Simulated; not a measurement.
# Fr in [Rn] 7s1: an all-electron calculation

Wanted: eigenvalues, radial structure and energy terms of neutral francium.

Program: a radial shooting solver on a logarithmic mesh, Libxc functionals. Level of theory: Dirac Kohn-Sham, PBEsol, spin-unpolarised, spherical densities, finite nucleus. These are calculated values, not measurements, unless marked.

**What was measured.**

From NIST: ionisation energy of Fr 4.07274 eV.

The results are compared with them further down.

## Step 1: The atom as given

```
element            : francium (Z = 87)
charge             : 0
electrons          : 87
configuration      : [Rn] 7s1
nuclear rms radius : 5.6951 fm
```

Outer shells as boxes (Hund's rule):

Fr
```
[Rn] core
7s [↑ ]
```

In the logs a row gives level, spin channel, occupation and eigenvalue; Etot, Ekin, Encl (electron-nucleus), Eh (Hartree) and Exc are energies, all in hartree; err is the last residual, it the number of iterations.

## Step 2: The calculation

Settings of this run:

```text
Z 87
configuration [Rn] 7s1
relativity Dirac
functional pbe_sol,pbe_sol
spin unpolarised
j_filling energy
nucleus finite rms 5.6951 fm
c 137.035999084
```

Log:

```text
1s1/2   1   2.0000       -3714.15813778
2s1/2   1   2.0000        -678.85490773
2p1/2   1   2.0000        -653.88426594
2p3/2   1   4.0000        -547.04590245
3s1/2   1   2.0000        -167.41528626
3p1/2   1   2.0000        -155.97543437
3p3/2   1   4.0000        -131.73612011
3d3/2   1   4.0000        -113.06019969
3d5/2   1   6.0000        -108.00659116
4s1/2   1   2.0000         -40.47493188
4p1/2   1   2.0000         -35.39548542
4p3/2   1   4.0000         -29.26007027
4d3/2   1   4.0000         -21.01427486
4d5/2   1   6.0000         -19.87240701
4f5/2   1   6.0000          -9.08906728
4f7/2   1   8.0000          -8.80902905
5s1/2   1   2.0000          -8.10335742
5p1/2   1   2.0000          -6.23381575
5p3/2   1   4.0000          -4.91595834
5d3/2   1   4.0000          -2.21302078
5d5/2   1   6.0000          -2.03026728
6s1/2   1   2.0000          -1.03967840
6p1/2   1   2.0000          -0.57390415
6p3/2   1   4.0000          -0.40569714
7s1/2   1   1.0000          -0.07982164
Etot -24312.175114129666
Ekin 28939.64380660255
Encl -62045.51161924656
Eh 9220.265710336505
Exc -426.5730118221671
err 1.464055146048773e-09
it 15
```

## Step 3: Shells

From the orbitals of this run (lengths in bohr):

```csv
level,occupation,energy (eV),<r>,outermost maximum (interpolated),90 % within,nodes
1s1/2,2,-101067,0.01481,0.00896,0.0273,0
2s1/2,2,-18472.6,0.06150,0.0528,0.0969,1
2p1/2,2,-17793.1,0.05012,0.0382,0.0843,0
2p3/2,4,-14885.9,0.05967,0.0465,0.0970,0
3s1/2,2,-4555.6,0.1599,0.149,0.236,2
3p1/2,2,-4244.3,0.1506,0.138,0.228,1
3p3/2,4,-3584.7,0.1679,0.155,0.251,1
3d3/2,4,-3076.5,0.1453,0.119,0.226,0
3d5/2,6,-2939.0,0.1505,0.124,0.233,0
4s1/2,2,-1101.4,0.3502,0.332,0.502,3
4p1/2,2,-963.16,0.3496,0.329,0.507,2
4p3/2,4,-796.21,0.3851,0.362,0.557,2
4d3/2,4,-571.83,0.3851,0.351,0.572,1
4d5/2,6,-540.76,0.3961,0.361,0.588,1
4f5/2,6,-247.33,0.3945,0.312,0.618,0
4f7/2,8,-239.71,0.4002,0.316,0.626,0
5s1/2,2,-220.50,0.7507,0.705,1.06,4
5p1/2,2,-169.63,0.7891,0.731,1.13,3
5p3/2,4,-133.77,0.8720,0.804,1.25,3
5d3/2,4,-60.219,1.017,0.894,1.50,2
5d5/2,6,-55.246,1.050,0.920,1.55,2
6s1/2,2,-28.291,1.766,1.58,2.54,5
6p1/2,2,-15.617,2.054,1.78,3.00,4
6p3/2,4,-11.040,2.352,2.01,3.46,4
7s1/2,1,-2.172,5.493,4.61,8.16,6
```

Radial density 4πr²ρ:

```csv
r (bohr),4πr²ρ (e/bohr)
0.000802,12.54
0.00132,24.80
0.00215,45.73
0.00352,77.49
0.00574,112.4
0.00943,131.1
0.0154,120.4
0.0252,123.4
0.0414,163.9
0.0675,140.7
0.111,152.9
0.180,116.2
0.296,108.8
0.483,59.84
0.793,30.45
1.30,11.61
2.12,4.809
3.48,0.9499
5.67,0.2162
9.32,0.03159
```

Radial Coulomb (F) and exchange (G) integrals, eV:

```csv
integral,shells,value
F0,"7s1/2, 7s1/2",4.474
F0,"7s1/2, 6p3/2",5.579
G1,"7s1/2, 6p3/2",0.606
F0,"7s1/2, 6p1/2",5.651
G1,"7s1/2, 6p1/2",0.352
F0,"7s1/2, 6s1/2",5.718
G0,"7s1/2, 6s1/2",0.187
F0,"6p3/2, 6p3/2",10.444
F2,"6p3/2, 6p3/2",5.641
F0,"6p3/2, 6p1/2",11.102
```

X-ray form factor f at sin θ/λ (1/Å): 0.05: 85.34, 0.15: 77.44, 0.25: 68.86, 0.4: 58.24, 0.6: 47.29, 1: 32.88, 1.5: 22.14.

## Step 4: Results

```
                        quantity                   value
                    total energy     -24312.1751 hartree
exchange-correlation share of it                  1.75 %
                            −T/E                  1.1903
          highest occupied level        7s1/2, -2.172 eV
    most extended occupied level  7s1/2, <r> = 5.49 bohr
 radius at density 0.001 e/bohr³               4.91 bohr
    maxima of the radial density                       4
         ionisation energy, NIST         4.073 (exp.) eV
```

**Reading.** The radial density shows 4 maxima for 7 occupied principal shells; where shells overlap, one shows as a shoulder or not at all. Relativity lifts −T/E to 1.190. The top level binds by 2.172 eV, 53 % of the NIST ionisation energy of 4.073 eV; the potential of a semilocal functional falls off too fast, so its top eigenvalue is too shallow. Spin polarisation and multiplet splitting are left out.

Cost: the run behind this needed 0.2 s of wall time on one thread (processor not recorded).
